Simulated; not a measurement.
# LuSe: response to strain

LuSe is deformed so: equal xx and yy strain of -2 %. What stress and forces result, by LAPW, PAW and all-electron datasets made for the crystal?

Method: DFT PBEsol, scalar-relativistic.

### Step 1. The structure to begin with

The structure is cubic, space group Fm-3m (No. 225). The conventional cell has a = 5.576 Å, b = 5.576 Å, c = 5.576 Å, α = 90.00°, β = 90.00°, γ = 90.00°. Lu (site symmetry m-3m) has 6 Se at 2.79 Å as nearest neighbours. Se (site symmetry m-3m) is surrounded by 6 Lu at 2.79 Å.

As a file:

```cif
data_structure
_symmetry_space_group_name_H-M 'P 1'
_symmetry_Int_Tables_number 1
_cell_length_a 3.9428
_cell_length_b 3.9428
_cell_length_c 3.9428
_cell_angle_alpha 60.000
_cell_angle_beta 60.000
_cell_angle_gamma 60.000
_cell_volume 43.34
loop_
_atom_site_label
_atom_site_type_symbol
_atom_site_fract_x
_atom_site_fract_y
_atom_site_fract_z
_atom_site_occupancy
Lu1 Lu 0.00000 0.00000 0.00000 1
Se1 Se 0.50000 0.50000 0.50000 1
```

Atoms are numbered in the order of the input: Lu1, Se2.

### Step 2. The deformed structure

Space group Fm-3m before, I4/mmm after.

### Step 3. Full-potential LAPW

File input.yaml:

```yaml
crystal:
  lattice:
    - [0.0, 2.73224, 2.788]
    - [2.73224, 0.0, 2.788]
    - [2.73224, 2.73224, 0.0]
  atoms:
    - { symbol: Lu, position: [0.0, 0.0, 0.0] }
    - { symbol: Se, position: [0.5, 0.5, 0.5] }
kpoints:
  mp_grid: { grid: [9, 9, 9] }
  band_path:
    path:
      - [0.0, 0.0, 0.0]
      - [0.0, 0.5, 0.5]
      - [0.25, 0.75, 0.5]
      - [0.0, 0.5, 0.0]
      - [0.0, 0.0, 0.0]
      - [0.5, 0.5, 0.0]
      - [0.37005, 0.62995, 0.0]
      - [-0.37005, 0.37005, 0.0]
      - [0.0, 0.0, 0.0]
    npoints: 5
scf:
  occupations: { method: fermi_dirac, width: 0.02 }
hamiltonian:
  xc: pbesol
  pseudopotentials: { kind: all_electron, lapw: { basis_error: 0.001 } }
output:
  forces: true
  stress: true
  eigenvalues: true
```

Command:

```console
> dft run input.yaml --threads 1 --pin off --max-ram 3072MiB --backend cpu --events-out ev --progress --plain --runs-dir out
```

The log of the run, cut to the lines that bear on the results:

```text
LAPW: plane waves up to 8.344 Å⁻¹, error target 1.0e-3 eV per atom; small_component_spin mean_spin; Se in spheres of 1.278 Å, 24 of its electrons in bands, Dirac shells []; Lu in spheres of 1.454 Å, 41 of its electrons in bands, Dirac shells []
[...]
Pseudopotentials: kind: all_electron
Pseudopotential: Lu, LAPW, valence charge 41, Koelling and Harmon's equation, gaussian nucleus
Pseudopotential: Se, LAPW, valence charge 24, Koelling and Harmon's equation, gaussian nucleus
Functional definition: PBEsol
[...]
Crystal: 2 atoms, lattice volume = 41.626 Å³
Basis set: ecut = 265.26124372474993 eV, 411 PW (Γ), exchange–correlation at level 2
Bands: 39, of which v1, the nominal top of the filled ones, is band 33 counted from 1 (32 counted from 0)
Symmetry: 16 space group operations
Space group: I4/mmm (ITA 139), of the structure as read, at distance tolerance 3.5e-5 Å
k-points: 75 of 729
[...]
SCF iter   1: F=—  HF=-462206.308533 eV  |F-HF|=—  |Δ(HF+E_count)|=         —  Δρ=2.01e-2  dr2=3.23e-1  ethr=4.97e-4  ⟨swp⟩=2.5  Hψ=17803  notcnv=0
[...]
the basis was enlarged: its passes take 101.4 KiB over the memory plan, 1 of 1 planned eigensolver slots
[...]
SCF iter   8: F=-462206.176416 eV  HF=-462206.176416 eV  |F-HF|=1.16e-10  |Δ(HF+E_count)|=   1.26e-7  Δρ=4.41e-6  dr2=6.81e-9  ethr=5.12e-10  ⟨swp⟩=2.3  Hψ=8777  notcnv=0
[...]
NSCF: frozen V_eff on 41 k-points
SCF converged after 8 iterations
Free energy (F): -462206.176416 eV
[...]
E sigma→0 (E₀):  -462206.175647 eV
Entropy (-TS):   -0.001538 eV (-0.769 meV/atom)
Fermi energy:    18.039444 eV
[...]
--- Forces (eV/Å), atoms counted from 1 ---
  atom   1  Lu    -0.00000000    -0.00000000     0.00000000
  atom   2  Se     0.00000000     0.00000000     0.00000000
[...]
--- Stress (GPa, compression-positive) ---
        4.289918       0.000000       0.000000
        0.000000       4.289918       0.000000
        0.000000       0.000000      -0.183572
  P = ⅓ Tr σ = 2.7988 GPa (27.988 kbar)
--- Band table (eV; the first three rows and the last of 75) ---
[...]
```

It took 20 s on 1 thread of Intel Xeon 6975P-C (Granite Rapids), shared host; peak memory 0.5 GiB.

This run gives: pressure 2.80 GPa; no gap.

### Step 4. Frozen-core PAW

File input.yaml:

```yaml
crystal:
  lattice:
    - [0.0, 2.73224, 2.788]
    - [2.73224, 0.0, 2.788]
    - [2.73224, 2.73224, 0.0]
  atoms:
    - { symbol: Lu, position: [0.0, 0.0, 0.0] }
    - { symbol: Se, position: [0.5, 0.5, 0.5] }
kpoints:
  mp_grid: { grid: [9, 9, 9] }
scf:
  occupations: { method: fermi_dirac, width: 0.02 }
hamiltonian:
  xc: pbesol
  pseudopotentials: { kind: paw }
output:
  forces: true
  stress: true
  eigenvalues: true
  efg: { contact_densities: true }
```

Command:

```console
> dft run input.yaml --threads 1 --pin off --max-ram 3072MiB --backend cpu --events-out ev --progress --plain --runs-dir out
```

The log of the run, cut to the lines that bear on the results:

```text
Lu: output.efg is read without spin–orbit coupling, which moves field gradients at and beside such atoms by some per cent and up to a factor of two; PAW files take it under magnetization.noncollinear and magnetization.spin_orbit
[...]
Pseudopotentials: kind: paw
Pseudopotential: Lu, paw, valence charge 25, recommended cutoff 420 eV (normal)
Pseudopotential: Se, paw, valence charge 16, recommended cutoff 420 eV (normal)
[... 1 set-up line as earlier in the session ...]
[...]
Crystal: 2 atoms, lattice volume = 41.626 Å³
Basis set: ecut = 420 eV, 853 PW (Γ), exchange–correlation on 54×54×54 points (8 copies of the dense FFT grid, shifted against one another)
Bands: 25, of which v1, the nominal top of the filled ones, is band 21 counted from 1 (20 counted from 0)
[... 2 set-up lines as earlier in the session ...]
k-points: 75 of 729
[...]
Free energy (F): -20038.919111 eV
[...]
E sigma→0 (E₀):  -20038.918342 eV
Entropy (-TS):   -0.001538 eV (-0.769 meV/atom)
Fermi energy:    16.798350 eV
[...]
--- Forces (eV/Å), atoms counted from 1 ---
  atom   1  Lu    -0.00000000     0.00000000     0.00000000
  atom   2  Se     0.00000000     0.00000000    -0.00000000
[...]
--- Stress (GPa, compression-positive) ---
        4.278002       0.000000       0.000000
        0.000000       4.278002      -0.000000
        0.000000       0.000000      -0.197059
  P = ⅓ Tr σ = 2.7863 GPa (27.863 kbar)
--- PAW observables at the nuclei: V_zz in 10²¹ V/m², potentials from the cell's mean, atoms counted from 1 ---
  atom   1  Lu V_zz =    +4.422772   η = 0.0000   by run symmetry: allowed
            electrostatic potential = -13871.216609 V   contact ρ = 6955972.671144 e/Å³
  atom   2  Se V_zz =    +2.136258   η = 0.0000   by run symmetry: allowed
            electrostatic potential = -4717.022940 V   contact ρ = 262382.486482 e/Å³
--- Band table (eV; the first three rows and the last of 75) ---
[... band rows left out ...]
[...]
```

It took 5.1 s on 1 thread of Intel Xeon 6975P-C (Granite Rapids), shared host; peak memory 0.49 GiB.

Read from it: pressure 2.79 GPa; no gap; Vzz Lu1 4.42 (η = 0.00), Se2 2.14 (η = 0.00) (10²¹ V/m²).

### Step 5. All-electron PAW on datasets made for the crystal

input.yaml, as its differences from that of step 4:

```diff
@@ -14,3 +14,3 @@
   xc: pbesol
-  pseudopotentials: { kind: paw }
+  pseudopotentials: { kind: all_electron, datasets: crystal }
 output:
```

Command:

```console
> dft run input.yaml --threads 1 --pin off --max-ram 3072MiB --backend cpu --events-out ev --progress --plain --runs-dir out
```

The log of the run, cut to the lines that bear on the results:

```text
[...]
band count auto-derived: 27 (N_el = 41.0; filled up to band 21; 25 by the electrons, moments and atoms)
Lu: output.efg is read without spin–orbit coupling, which moves field gradients at and beside such atoms by some per cent and up to a factor of two; PAW files take it under magnetization.noncollinear and magnetization.spin_orbit
[...]
[... 1 set-up line as earlier in the session ...]
Pseudopotential: Lu, paw, valence charge 25, recommended cutoff 360 eV (normal), Koelling and Harmon's equation, gaussian nucleus
Pseudopotential: Se, paw, valence charge 16, recommended cutoff 360 eV (normal), Koelling and Harmon's equation, gaussian nucleus
[... 1 set-up line as earlier in the session ...]
[...]
Crystal: 2 atoms, lattice volume = 41.626 Å³
Basis set: ecut = 360 eV, 625 PW (Γ), exchange–correlation on 50×50×48 points (8 copies of the dense FFT grid, shifted against one another)
[...]
Fermi energy:    18.039387 eV
[...]
  The terms above E_closure are by the made datasets' own strengths, without shells solved beside the bands.
--- Forces (eV/Å), atoms counted from 1 ---
  atom   1  Lu    -0.00000000     0.00000000    -0.00000000
  atom   2  Se     0.00000000     0.00000000     0.00000000
[...]
--- Stress (GPa, compression-positive) ---
        4.289226       0.000000       0.000000
        0.000000       4.289226      -0.000000
        0.000000       0.000000      -0.184060
  P = ⅓ Tr σ = 2.7981 GPa (27.981 kbar)
--- PAW observables at the nuclei: V_zz in 10²¹ V/m², potentials from the cell's mean, atoms counted from 1 ---
  atom   1  Lu V_zz =    +4.737700   η = 0.0000   by run symmetry: allowed
            electrostatic potential = -13868.561800 V   contact ρ = 6952852.061558 e/Å³
  atom   2  Se V_zz =    +2.164096   η = 0.0000   by run symmetry: allowed
            electrostatic potential = -4715.345486 V   contact ρ = 262450.469308 e/Å³
--- Band table (eV; the first three rows and the last of 75) ---
[... band rows left out ...]
[...]
```

Run time: 19 s. Hardware: 1 thread of Intel Xeon 6975P-C (Granite Rapids), shared host; peak memory 0.79 GiB.

Result: pressure 2.80 GPa; no gap; Vzz Lu1 4.74 (η = 0.00), Se2 2.16 (η = 0.00) (10²¹ V/m²).

### Step 6. Stress and forces compared

Stress (GPa, compression positive):

| method | xx | yy | zz | yz | xz | xy |
| --- | --- | --- | --- | --- | --- | --- |
| LAPW | 4.29 | 4.29 | -0.18 | 0.00 | 0.00 | 0.00 |
| PAW | 4.28 | 4.28 | -0.20 | 0.00 | 0.00 | 0.00 |
| crystal datasets | 4.29 | 4.29 | -0.18 | 0.00 | 0.00 | 0.00 |

| method | pressure (GPa) | Vzz Lu1 (10²¹ V/m²) | Vzz Se2 (10²¹ V/m²) | SCF cycles, all passes |
| --- | --- | --- | --- | --- |
| LAPW | 2.80 | – | – | 8 |
| PAW | 2.79 | 4.42 | 2.14 | 6 |
| crystal datasets | 2.80 | 4.74 | 2.16 | 11 |

### Step 7. Outcome

```
                                 quantity                                           value
                                 pressure  LAPW 2.80, PAW 2.79, crystal datasets 2.80 GPa
largest shear or deviatoric stress (LAPW)                                        2.98 GPa
```

The largest part of the stress beyond the pressure is 2.98 GPa in size, in the zz component; the atoms are carried along and not relaxed. No run of the undeformed cell stands beside it, so the pressure holds what the given cell had before the change. PAW: stress within 0.01 GPa of LAPW. Crystal datasets: stress within 0.01 GPa of LAPW. Spin-orbit coupling is left out, though the cell holds Lu; in elements this heavy it can shift bands and gaps by tenths of an eV.
